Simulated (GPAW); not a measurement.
# YHg2 (P6/mmm) in GPAW: convergence with k mesh

Aim: find how far k mesh must go before the results for YHg2 settle, at LDA. This setting moves, with any that are tied to it; all else stays.

Everything below comes from runs of GPAW 26.7.0. Logs are shortened: lines on timing, memory, paths and dates and some standing lists are left out, and cuts for length are marked. The log counts tension as positive stress, the text compression.

**1. The structure**

Symmetry: P6/mmm, No. 191, hexagonal system. The conventional cell has a = 4.771 Å, b = 4.771 Å, c = 3.536 Å, α = 90.00°, β = 90.00°, γ = 120.00°. Around Hg (site symmetry -6m2) lie 3 Hg at 2.75 Å. Y (site symmetry 6/mmm) is surrounded by 12 Hg at 3.27 Å and 2 Y at 3.54 Å.

**2. With k mesh 2 × 2 × 2**

Input file run.py:

```python
from ase.dft.bandgap import bandgap
from ase.io import read, write
from ase.units import GPa
from gpaw import GPAW, PW

atoms = read('POSCAR')

calc = GPAW(mode=PW(600),
            xc='LDA',
            kpts={'size': (2, 2, 2), 'gamma': True},
            occupations={'name': 'fermi-dirac', 'width': 0.05},
            nbands=31,
            convergence={'density': 1e-05, 'energy': 1e-05},
            maxiter=100,
            txt='gpaw.txt')
atoms.calc = calc
energy = atoms.get_potential_energy()
forces = atoms.get_forces()
stress = atoms.get_stress()
calc.write('gs.gpw')
write('result.traj', atoms)
print(f'Energy: {energy:.6f} eV')
print('Forces (eV/A):')
print(forces.round(4))
print('Stress (GPa):', (stress / GPa).round(3))
print('Fermi level:', round(calc.get_fermi_level(), 4), 'eV')
print(f'Gap: {bandgap(calc)[0]:.4f} eV, direct: {bandgap(calc, direct=True)[0]:.4f} eV')
```

Input file POSCAR:

```
YHg2
1.0
    4.7710000000      0.0000000000      0.0000000000
   -2.3855000000      4.1318072015      0.0000000000
    0.0000000000      0.0000000000      3.5360000000
Hg Y
2 1
Direct
    0.6666666667      0.3333333333      0.5000000000
    0.3333333333      0.6666666667      0.5000000000
    0.0000000000      0.0000000000      0.0000000000
```

Potentials or basis: the program's PAW data sets (release 1.2.1) made for this functional, pw.

Command:

```console
$ OMP_NUM_THREADS=1 python run.py
```

It took 7.2 s on 1 thread of Arm Neoverse V2, shared host; peak memory 0.16 GiB.

What came out:

* Free energy: -10.2044 eV
* Pressure: -4.5 GPa
* Band gap on the k mesh: none (metal or under the smearing width)

**3. With k mesh 2 × 2 × 3**

Changes to run.py since step 2:

```diff
@@ -9,3 +9,3 @@
             xc='LDA',
-            kpts={'size': (2, 2, 2), 'gamma': True},
+            kpts={'size': (2, 2, 3), 'gamma': True},
             occupations={'name': 'fermi-dirac', 'width': 0.05},
```

POSCAR is that of step 2.

Potentials or basis: the program's PAW data sets (release 1.2.1) made for this functional, pw.

Command:

```console
$ OMP_NUM_THREADS=1 python run.py
```

It took 6.9 s on 1 thread of Arm Neoverse V2, shared host; peak memory 0.16 GiB.

Results:

- Free energy: -9.6284 eV
- Pressure: -2.2 GPa
- Band gap on the k mesh: none (metal or under the smearing width)

**4. With k mesh 3 × 3 × 3**

Changes to run.py since step 3:

```diff
@@ -9,3 +9,3 @@
             xc='LDA',
-            kpts={'size': (2, 2, 3), 'gamma': True},
+            kpts={'size': (3, 3, 3), 'gamma': True},
             occupations={'name': 'fermi-dirac', 'width': 0.05},
```

POSCAR is that of step 3.

Command:

```console
$ OMP_NUM_THREADS=1 python run.py
```

Wall time 8.7 s (1 thread of Arm Neoverse V2, shared host); peak memory 0.17 GiB.

What came out:

- Free energy: -10.2700 eV
- Pressure: -1.8 GPa
- Band gap on the k mesh: none (metal or under the smearing width)

**5. With k mesh 4 × 4 × 4**

Changes to run.py since step 4:

```diff
@@ -9,3 +9,3 @@
             xc='LDA',
-            kpts={'size': (3, 3, 3), 'gamma': True},
+            kpts={'size': (4, 4, 4), 'gamma': True},
             occupations={'name': 'fermi-dirac', 'width': 0.05},
```

POSCAR is that of step 4.

Command:

```console
$ OMP_NUM_THREADS=1 python run.py
```

Wall time 15 s (1 thread of Arm Neoverse V2, shared host); peak memory 0.18 GiB.

The run converged. Its results:

```
Free energy            : -10.4301 eV
Pressure               : -2.4 GPa
Band gap on the k mesh : none (metal or under the smearing width)
```

**6. With k mesh 4 × 4 × 5**

Changes to run.py since step 5:

```diff
@@ -9,3 +9,3 @@
             xc='LDA',
-            kpts={'size': (4, 4, 4), 'gamma': True},
+            kpts={'size': (4, 4, 5), 'gamma': True},
             occupations={'name': 'fermi-dirac', 'width': 0.05},
```

POSCAR is that of step 5.

Potentials or basis: the program's PAW data sets (release 1.2.1) made for this functional, pw.

Command:

```console
$ OMP_NUM_THREADS=1 python run.py
```

Wall time 15 s (1 thread of Arm Neoverse V2, shared host); peak memory 0.18 GiB.

The run converged. Its results:

```yaml
Free_energy: -10.4252 eV
Pressure: -2.3 GPa
Band_gap_on_the_k_mesh: none (metal or under the smearing width)
```

**7. With k mesh 5 × 5 × 6**

Changes to run.py since step 6:

```diff
@@ -9,3 +9,3 @@
             xc='LDA',
-            kpts={'size': (4, 4, 5), 'gamma': True},
+            kpts={'size': (5, 5, 6), 'gamma': True},
             occupations={'name': 'fermi-dirac', 'width': 0.05},
```

POSCAR is that of step 6.

Command:

```console
$ OMP_NUM_THREADS=1 python run.py
```

Run time: 24 s. Hardware: 1 thread of Arm Neoverse V2, shared host; peak memory 0.19 GiB.

The run converged. Its results:

```yaml
Free_energy: -10.4340 eV
Pressure: -2.0 GPa
Band_gap_on_the_k_mesh: none (metal or under the smearing width)
```

**8. With k mesh 6 × 6 × 7**

Changes to run.py since step 7:

```diff
@@ -9,3 +9,3 @@
             xc='LDA',
-            kpts={'size': (5, 5, 6), 'gamma': True},
+            kpts={'size': (6, 6, 7), 'gamma': True},
             occupations={'name': 'fermi-dirac', 'width': 0.05},
```

POSCAR is that of step 7.

Command:

```console
$ OMP_NUM_THREADS=1 python run.py
```

Wall time 32 s (1 thread of Arm Neoverse V2, shared host); peak memory 0.2 GiB.

The run converged. Its results:

```yaml
Free_energy: -10.4620 eV
Pressure: -2.1 GPa
Band_gap_on_the_k_mesh: none (metal or under the smearing width)
```

**9. With k mesh 7 × 7 × 8**

Changes to run.py since step 8:

```diff
@@ -9,3 +9,3 @@
             xc='LDA',
-            kpts={'size': (6, 6, 7), 'gamma': True},
+            kpts={'size': (7, 7, 8), 'gamma': True},
             occupations={'name': 'fermi-dirac', 'width': 0.05},
```

POSCAR is that of step 8.

Potentials or basis: the program's PAW data sets (release 1.2.1) made for this functional, pw.

Command:

```console
$ OMP_NUM_THREADS=1 python run.py
```

Wall time 43 s (1 thread of Arm Neoverse V2, shared host); peak memory 0.22 GiB.

It converged, with:

| Property | Result |
| --- | --- |
| Free energy | -10.4600 eV |
| Pressure | -2.1 GPa |
| Band gap on the k mesh | none (metal or under the smearing width) |

**10. With k mesh 9 × 9 × 10**

Changes to run.py since step 9:

```diff
@@ -9,3 +9,3 @@
             xc='LDA',
-            kpts={'size': (7, 7, 8), 'gamma': True},
+            kpts={'size': (9, 9, 10), 'gamma': True},
             occupations={'name': 'fermi-dirac', 'width': 0.05},
```

POSCAR is that of step 9.

Potentials or basis: the program's PAW data sets (release 1.2.1) made for this functional, pw.

Command:

```console
$ OMP_NUM_THREADS=1 python run.py
```

gpaw.txt:

```text
__  _  _
 | _ |_)|_||  |
 |__||  | ||/\| - 26.7.0

Input parameters:
  mode=PW(ecut=600.0),
  convergence={'density': 1e-05, 'energy': 1e-05},
  kpts=MonkhorstPack(size=(9, 9, 10), gamma=True),
  maxiter=100,
  nbands=31,
  occupations=Occupations(name='fermi-dirac', width=0.05),
  xc=XC(name='LDA')

Diagonalizing LCAO Hamiltonian
Converting LCAO to pw mode

         Hg   Hg

       Y

Atoms  # Å, Bohr magnetons
|   | symbol |         x |        y |        z |    initial magnetic moments |
|---|--------|-----------|----------|----------|-----------------------------|
| 0 |     Hg |  2.385500 | 1.377269 | 1.768000 | ( 0.0000,  0.0000,  0.0000) |
| 1 |     Hg | -0.000000 | 2.754538 | 1.768000 | ( 0.0000,  0.0000,  0.0000) |
| 2 |      Y |  0.000000 | 0.000000 | 0.000000 | ( 0.0000,  0.0000,  0.0000) |

Unit cell  # Å
| periodic |         x |        y |        z |  lengths |     angles |
|----------|-----------|----------|----------|----------|------------|
|      yes |  4.771000 | 0.000000 | 0.000000 | 4.771000 |  90.000000 |
|      yes | -2.385500 | 4.131807 | 0.000000 | 4.771000 |  90.000000 |
|      yes |  0.000000 | 0.000000 | 3.536000 | 3.536000 | 120.000000 |

Number of symmetries: 24
Symmetry operations  # r_c * U_cc + t_c -> r_c
|    | kind |            matrix            |
|----|------|------------------------------|
|  0 |  σ   |  1, 1, 0,  0,-1, 0,  0, 0, 1 |
|  1 |  C2  |  1, 1, 0,  0,-1, 0,  0, 0,-1 |
|  2 |  C6  |  1, 1, 0, -1, 0, 0,  0, 0, 1 |
|  3 |  S6  |  1, 1, 0, -1, 0, 0,  0, 0,-1 |
|  4 |  E   |  1, 0, 0,  0, 1, 0,  0, 0, 1 |
|  5 |  σ   |  1, 0, 0,  0, 1, 0,  0, 0,-1 |
|  6 |  σ   |  1, 0, 0, -1,-1, 0,  0, 0, 1 |
|  7 |  C2  |  1, 0, 0, -1,-1, 0,  0, 0,-1 |
|  8 |  σ   |  0, 1, 0,  1, 0, 0,  0, 0, 1 |
|  9 |  C2  |  0, 1, 0,  1, 0, 0,  0, 0,-1 |
| 10 |  C3  |  0, 1, 0, -1,-1, 0,  0, 0, 1 |
| 11 |  S3  |  0, 1, 0, -1,-1, 0,  0, 0,-1 |
| 12 |  C6  |  0,-1, 0,  1, 1, 0,  0, 0, 1 |
| 13 |  S6  |  0,-1, 0,  1, 1, 0,  0, 0,-1 |
[... 121 lines left out ...]
  Good broyden scale: 1.0
  Trust region scale: 1.0
  Backstep threshold: 4.0
  History deletion threshold: 6.0
  Fourier metric: weight=20.0, sigma=0.015

occupation numbers:
  Fermi-Dirac:
    width: 0.0500  # eV

poisson solver:
  ecut: 4800.0  # eV

xc functional:
  name: None

convergence criteria:
- Maximum integral of absolute [dens]ity change: 1e-05 electrons / valence electron
- Maximum [total energy] change in last 3 cyles: 1e-05 eV / valence electron
- Maximum integral of absolute [eigenst]ate change: 4e-08 eV^2 / valence electron
maximum number of iterations: 100

SCF iterations
|iter     | |      energy | eigst |  dens |
|---------|-|-------------|-------|-------|
|iter:   1| |  -11.166142 | -0.00 |       |
|iter:   2| |  -10.973644 | -2.01 | -1.34 |
|iter:   3| |  -10.442587 | -1.78 | -1.39 |
|iter:   4| |  -10.451307 | -2.98 | -1.91 |
|iter:   5| |  -10.462576 | -3.06 | -2.19 |
|iter:   6| |  -10.462539 | -4.26 | -3.00 |
|iter:   7| |  -10.462591c| -5.25 | -3.59 |
|iter:   8| |  -10.462605c| -5.55 | -3.86 |
|iter:   9| |  -10.462605c| -6.94 | -4.76 |
|iter:  10| |  -10.462605c| -7.77c| -5.22c|

Converged in 10 steps
Energy contributions relative to reference atoms: (reference = -1157717.808582)

Energy contributions:
  Kinetic:          27.435025
  Coulomb:         -18.250777
  Zero:             -4.379952
  External:          0.000000
  Xc:              -15.259983
  Entropy:          -0.013836
  Spinorbit:         0.000000
  ----------------------------
  Free energy:     -10.469523
  Extrapolated:    -10.462605

dipole moment: (-8.911583, -15.435315, -13.209540)  # |e|*Ang

Fermi level: 8.394
Eigenvalues  # (at kpt = [0.000, 0.000, 0.000])
| band index |      eig [eV] | occ [0-2] |
|------------|---------------|-----------|
|          0 |       -55.774 |     2.000 |
|        ... |               |           |
|         16 |         0.790 |     2.000 |
|         17 |         0.790 |     2.000 |
|         18 |         1.026 |     2.000 |
|         19 |         1.440 |     2.000 |
|         20 |         1.440 |     2.000 |
|         21 |         7.529 |     2.000 |
|         22 |         7.529 |     2.000 |
|         23 |         8.295 |     1.758 |
|         24 |         9.144 |     0.000 |
|         25 |        11.588 |     0.000 |
|         26 |        11.588 |     0.000 |
|         27 |        12.820 |     0.000 |
|         28 |        13.160 |     0.000 |
|         29 |        13.160 |     0.000 |
|         30 |        15.106 |     0.000 |

No gap
No difference between direct/indirect transitions

Forces  # eV/Ang
|        x |        y |       z |
|----------|----------|---------|
| -0.00000 | -0.00000 | 0.00000 |  # Hg   0
|  0.00000 |  0.00000 | 0.00000 |  # Hg   1
|  0.00000 | -0.00000 | 0.00000 |  # Y    2

Stress tensor  # eV/Ang^3
|         x |         y |        z |
|-----------|-----------|----------|
|  0.006480 | -0.000000 | 0.000000 |
| -0.000000 |  0.006480 | 0.000000 |
|  0.000000 |  0.000000 | 0.025557 |

# Writing to gs.gpw (mode='')
```

stdout:

```text
Energy: -10.462605 eV
Forces (eV/A):
[[-0. -0.  0.]
 [ 0.  0.  0.]
 [ 0. -0.  0.]]
Stress (GPa): [ 1.038  1.038  4.095  0.     0.    -0.   ]
Fermi level: 8.3944 eV
Gap: 0.0000 eV, direct: 0.0000 eV
```

Wall time 77 s (1 thread of Arm Neoverse V2, shared host); peak memory 0.27 GiB.

What came out:

```yaml
Free_energy: -10.4695 eV
Pressure: -2.1 GPa
Band_gap_on_the_k_mesh: none (metal or under the smearing width)
```

**11. Summary**

```csv
k mesh,"energy less the tightest run, at zero smearing (meV/atom)",pressure (GPa),SCF cycles,CPU time (s),peak memory (GiB)
2 × 2 × 2,98.87,-4.47,12,7.2,0.16
2 × 2 × 3,285.55,-2.21,11,6.9,0.16
3 × 3 × 3,67.40,-1.85,10,8.7,0.17
4 × 4 × 4,14.21,-2.41,10,15,0.18
4 × 4 × 5,15.82,-2.27,10,15,0.18
5 × 5 × 6,12.69,-1.96,10,24,0.19
6 × 6 × 7,2.71,-2.06,10,32,0.2
7 × 7 × 8,3.43,-2.08,10,43,0.22
9 × 9 × 10,0.00,-2.06,10,77,0.27
```

Against the tightest run, the pressure stays within 0.1 GPa from 6 × 6 × 7 on. Not settled before the last step: the energy (to 1 meV/atom). Meshes of other sizes hit other points, so gaps and Fermi surfaces needn't settle smoothly. The tightest run that finished is the yardstick and may itself not be fully converged.
